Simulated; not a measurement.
# WNH (singlet): correlated methods under varied settings, part 2 of 2

Gaussian basis; the settings change from run to run. Earlier steps stand in the parts before.

## Step 8: CCSD on UHF/def2-SVP

in.yaml

```yaml
crystal:
  periodic: [false, false, false]
  atoms:
    - {symbol: W, position_ang: [0.000000, 0.000000, -1.464300]}
    - {symbol: N, position_ang: [0.000000, 0.000000, 0.228100]}
    - {symbol: H, position_ang: [0.000000, 0.000000, 1.236200]}
basis:
  gaussian: {orbitals: def2-SVP}
magnetization: {spin_polarized: true, initial_magnetization: 0}
correlation: {method: ccsd, electrons: all}
```

Launch:

```bash
$ dft run in.yaml --threads 1 --pin off --events-out ev --progress --plain --max-ram 2393MiB
```

Output:

```text
Functional definition: HF
  name "HF"
  cite "Fock, Z. Phys. 61, 126 (1930) doi:10.1007/BF01340294"
  parent pbe
  exchange = exact_x
  correlation = 0
512 factors; integrals over basis functions are off by at most 9.5e-4 eV
mean field evaluation 1: about -3295.4824 eV, gradient 2.8e1 eV
mean field evaluation 2: about -3295.4890 eV, gradient 2.8e1 eV
mean field evaluation 4: about -3298.9511 eV, gradient 2.7e0 eV
mean field evaluation 8: about -3299.0117 eV, gradient 1.2e-3 eV
mean field evaluation 16: about -3299.0299 eV, gradient 4.7e-1 eV
mean field evaluation 32: about -3299.0354 eV, gradient 9.5e-2 eV
mean field evaluation 64: about -3299.0117 eV, gradient 3.3e-4 eV
mean field evaluation 96: about -3299.7491 eV, gradient 1.4e-2 eV
mean field evaluation 128: about -3299.4778 eV, gradient 1.0e0 eV
mean field evaluation 160: about -3298.3960 eV, gradient 7.4e-1 eV
mean field evaluation 192: about -3299.6661 eV, gradient 9.5e-1 eV
mean field evaluation 224: about -3298.8660 eV, gradient 5.9e-1 eV
mean field evaluation 256: about -3298.1025 eV, gradient 1.3e-1 eV
mean field evaluation 288: about -3299.1909 eV, gradient 5.7e0 eV
mean field evaluation 320: about -3298.1024 eV, gradient 1.9e-1 eV
mean field evaluation 352: about -3299.0117 eV, gradient 4.9e-3 eV
mean field evaluation 384: about -3299.0123 eV, gradient 8.4e-2 eV
mean field evaluation 416: about -3298.0585 eV, gradient 4.1e-1 eV
mean field evaluation 448: about -3297.9905 eV, gradient 3.4e-2 eV
mean field evaluation 480: about -3297.3542 eV, gradient 6.8e-2 eV
mean field evaluation 512: about -3297.2187 eV, gradient 6.7e-1 eV
mean field evaluation 544: about -3297.1876 eV, gradient 2.4e-3 eV
mean field evaluation 576: about -3297.1866 eV, gradient 6.8e-2 eV
mean field evaluation 608: about -3297.3296 eV, gradient 2.0e-3 eV
mean field evaluation 640: about -3298.0825 eV, gradient 1.2e0 eV
mean field evaluation 672: about -3298.0102 eV, gradient 3.2e-3 eV
mean field evaluation 704: about -3296.2268 eV, gradient 1.7e-2 eV
mean field evaluation 736: about -3298.0571 eV, gradient 1.2e0 eV
mean field evaluation 768: about -3298.1416 eV, gradient 1.9e-2 eV
mean field evaluation 800: about -3296.5061 eV, gradient 2.8e-2 eV
mean field evaluation 832: about -3295.9793 eV, gradient 1.4e-1 eV
mean field evaluation 864: about -3295.9768 eV, gradient 2.6e0 eV
mean field evaluation 896: about -3295.8847 eV, gradient 8.5e-1 eV
mean field evaluation 928: about -3295.9097 eV, gradient 5.6e-1 eV
mean field evaluation 960: about -3296.1114 eV, gradient 2.8e-4 eV
mean field evaluation 992: about -3296.2442 eV, gradient 7.6e-2 eV
mean field evaluation 1024: about -3296.2445 eV, gradient 1.3e-3 eV
mean field evaluation 1056: about -3298.0578 eV, gradient 1.7e-1 eV
mean field evaluation 1088: about -3298.0604 eV, gradient 3.2e-3 eV
mean field evaluation 1120: about -3295.3131 eV, gradient 9.4e-2 eV
mean field evaluation 1152: about -3297.9811 eV, gradient 2.0e0 eV
mean field evaluation 1184: about -3299.7495 eV, gradient 9.7e-2 eV
mean field evaluation 1216: about -3297.9889 eV, gradient 1.5e0 eV
mean field evaluation 1248: about -3298.1107 eV, gradient 4.9e-1 eV
mean field evaluation 1280: about -3298.0358 eV, gradient 1.2e0 eV
mean field evaluation 1312: about -3297.9245 eV, gradient 1.6e-3 eV
mean field evaluation 1344: about -3298.0106 eV, gradient 7.4e-2 eV
mean field evaluation 1376: about -3297.8463 eV, gradient 3.6e0 eV
mean field evaluation 1408: about -3295.9939 eV, gradient 1.5e1 eV
mean field evaluation 1440: about -3297.2226 eV, gradient 1.1e0 eV
mean field evaluation 1472: about -3296.0957 eV, gradient 1.2e0 eV
mean field evaluation 1504: about -3299.7442 eV, gradient 1.2e-1 eV
mean field evaluation 1536: about -3299.0116 eV, gradient 2.4e-2 eV
mean field evaluation 1568: about -3299.7489 eV, gradient 1.7e-2 eV
mean field evaluation 1600: about -3299.0117 eV, gradient 9.2e-3 eV
mean field evaluation 1632: about -3299.0117 eV, gradient 2.6e-2 eV
mean field evaluation 1664: about -3298.2587 eV, gradient 1.4e-3 eV
mean field evaluation 1696: about -3298.1694 eV, gradient 1.4e0 eV
mean field evaluation 1728: about -3298.3752 eV, gradient 1.5e0 eV
mean field evaluation 1760: about -3298.2982 eV, gradient 2.8e-1 eV
mean field evaluation 1792: about -3298.0543 eV, gradient 1.8e0 eV
mean field evaluation 1824: about -3297.9905 eV, gradient 2.5e-2 eV
mean field evaluation 1856: about -3298.1415 eV, gradient 1.2e-3 eV
mean field evaluation 1888: about -3298.0604 eV, gradient 1.3e-3 eV
mean field evaluation 1920: about -3297.8746 eV, gradient 7.9e-1 eV
mean field evaluation 1952: about -3297.3030 eV, gradient 5.3e-1 eV
mean field evaluation 1984: about -3298.1354 eV, gradient 2.3e-1 eV
mean field evaluation 2016: about -3298.0604 eV, gradient 5.4e-3 eV
mean field evaluation 2048: about -3297.9928 eV, gradient 4.7e-1 eV
mean field evaluation 2080: about -3297.1802 eV, gradient 2.5e-1 eV
mean field evaluation 2112: about -3299.7465 eV, gradient 2.0e-1 eV
mean field evaluation 2144: about -3299.3000 eV, gradient 8.6e-1 eV
mean field evaluation 2176: about -3299.7483 eV, gradient 4.7e-2 eV
mean field evaluation 2208: about -3299.0498 eV, gradient 1.3e-2 eV
mean field evaluation 2240: about -3299.7490 eV, gradient 1.5e-2 eV
mean field evaluation 2272: about -3299.7448 eV, gradient 9.8e-2 eV
mean field evaluation 2304: about -3299.6159 eV, gradient 6.0e-1 eV
mean field evaluation 2336: about -3299.7491 eV, gradient 1.2e-3 eV
mean field evaluation 2368: about -3299.7491 eV, gradient 5.8e-3 eV
mean field evaluation 2400: about -3299.7479 eV, gradient 3.7e-2 eV
mean field evaluation 2432: about -3299.5173 eV, gradient 9.8e-1 eV
mean field evaluation 2464: about -3299.7491 eV, gradient 2.1e-3 eV
mean field evaluation 2496: about -3299.0436 eV, gradient 4.2e-2 eV
mean field -3299.74910294 eV, -121.2635428829 hartree, gradient 1.2e-6 eV, S^2 1.003409; 34 other end points of the search recorded, 0 dependent functions left out
determinant -3299.74910294 eV, -121.2635428829 hartree, with singles and doubles -3311.93604729 eV, -121.7114048272 hartree
determinant -3299.01171702 eV, -121.2364444499 hartree, with singles and doubles -3311.39606594 eV, -121.6915608784 hartree
determinant -3298.81522313 eV, -121.2292234328 hartree, with singles and doubles -3310.48219450 eV, -121.6579767223 hartree
determinant -3298.30417583 eV, -121.2104427908 hartree, with singles and doubles -3310.24795304 eV, -121.6493685076 hartree
determinant -3298.25870926 eV, -121.2087719252 hartree, with singles and doubles -3310.22754944 eV, -121.6486186892 hartree
determinant -3298.14152300 eV, -121.2044654096 hartree, with singles and doubles -3310.15725083 eV, -121.6460352628 hartree
determinant -3298.10383610 eV, -121.2030804416 hartree, with singles and doubles -3310.04912122 eV, -121.6420615730 hartree
determinant -3298.06044798 eV, -121.2014859575 hartree, with singles and doubles -3309.84497968 eV, -121.6345595097 hartree
determinant -3298.01016757 eV, -121.1996381867 hartree, with singles and doubles -3309.83874893 eV, -121.6343305338 hartree
determinant -3297.99055866 eV, -121.1989175723 hartree, with singles and doubles -3309.87266133 eV, -121.6355767917 hartree
determinant -3297.92451975 eV, -121.1964906874 hartree, with singles and doubles -3309.60427137 eV, -121.6257136425 hartree
determinant -3297.72360636 eV, -121.1891072565 hartree, with singles and doubles -3309.72081481 eV, -121.6299965350 hartree
determinant -3297.35491662 eV, -121.1755581582 hartree, with singles and doubles -3309.09210693 eV, -121.6068919463 hartree
determinant -3297.32957129 eV, -121.1746267346 hartree, with singles and doubles -3309.05807315 eV, -121.6056412281 hartree
determinant -3297.18755495 eV, -121.1694077304 hartree, with singles and doubles -3308.98698961 eV, -121.6030289564 hartree
determinant -3296.50618594 eV, -121.1443678810 hartree, with singles and doubles -3307.05043413 eV, -121.5318618549 hartree
determinant -3299.74910294 eV, -121.2635428829 hartree, with singles and doubles -3311.97573452 eV, -121.7128633058 hartree
determinant -3299.01171702 eV, -121.2364444499 hartree, with singles and doubles -3311.39719577 eV, -121.6916023991 hartree
determinant -3299.04978273 eV, -121.2378433392 hartree, with singles and doubles -3311.33823075 eV, -121.6894354744 hartree
reference -3299.74910294 eV, -121.2635428829 hartree; 11, 11 occupied and 40, 40 virtual orbitals, 512 factors
second order -12.54681208 eV of doubles, -0.00000000 eV of singles
cycle   1  -12.22663749 eV  change   -5.9e-6 eV  update   2.8e-6
WARN: the results are in doubt because among natural orbitals the method converges to other amplitudes
Total energy: -3311.97574043 eV, -121.7128635231 hartree
In doubt: among natural orbitals the method converges to other amplitudes
```

It took 47 s on 1 thread of Arm Neoverse V1, shared host.

From the report: ⟨S²⟩ of the determinant 1.003 (pure singlet: 0.00); correlation -12.2266 eV; T1 0.025; largest double amplitude 0.16. The determinant of CCSD (⟨S²⟩ 1.00) is far from a pure spin state, so its energy mixes those of several spin states; that is harmless only where they are near-degenerate. The program marks this result as in doubt; its last lines say why.

## Step 9: All runs side by side

 † marks a result that the program doubts.

```tsv
level	correlated	functions	energy (eV)	time
MP2 on UHF/def2-SVP	outside noble gas	51	-3308.6030	4.4 s
CISD/def2-SVP	outside noble gas	51	-3307.0320	1.6 s
MP2 on RHF/def2-SVP	outside noble gas	51	-3308.0484	1.6 s
MP2 on UHF/def2-SVP	valence	51	-3312.2243	5 s
MP2 on RHF/def2-SVP	all	51	-3311.8299	0.96 s
BCCD on RHF/def2-SVP	outside noble gas	51	-3307.8882	0.84 s
CCSD on UHF/def2-SVP †	all	51	-3311.9757	47 s
```

## Step 10: Outcome

What follows sums up all 2 parts.

| quantity | value |
| --- | --- |
| runs | 7 |
| quickest | BCCD on RHF/def2-SVP, 0.84 s |
| slowest | CCSD on UHF/def2-SVP †, 47 s |

In words: Total energies in different bases, with other cores or another treatment of relativity can't be set against each other. CCSD on UHF/def2-SVP † took 55 times as long as BCCD on RHF/def2-SVP; the jobs differ in more than the method.
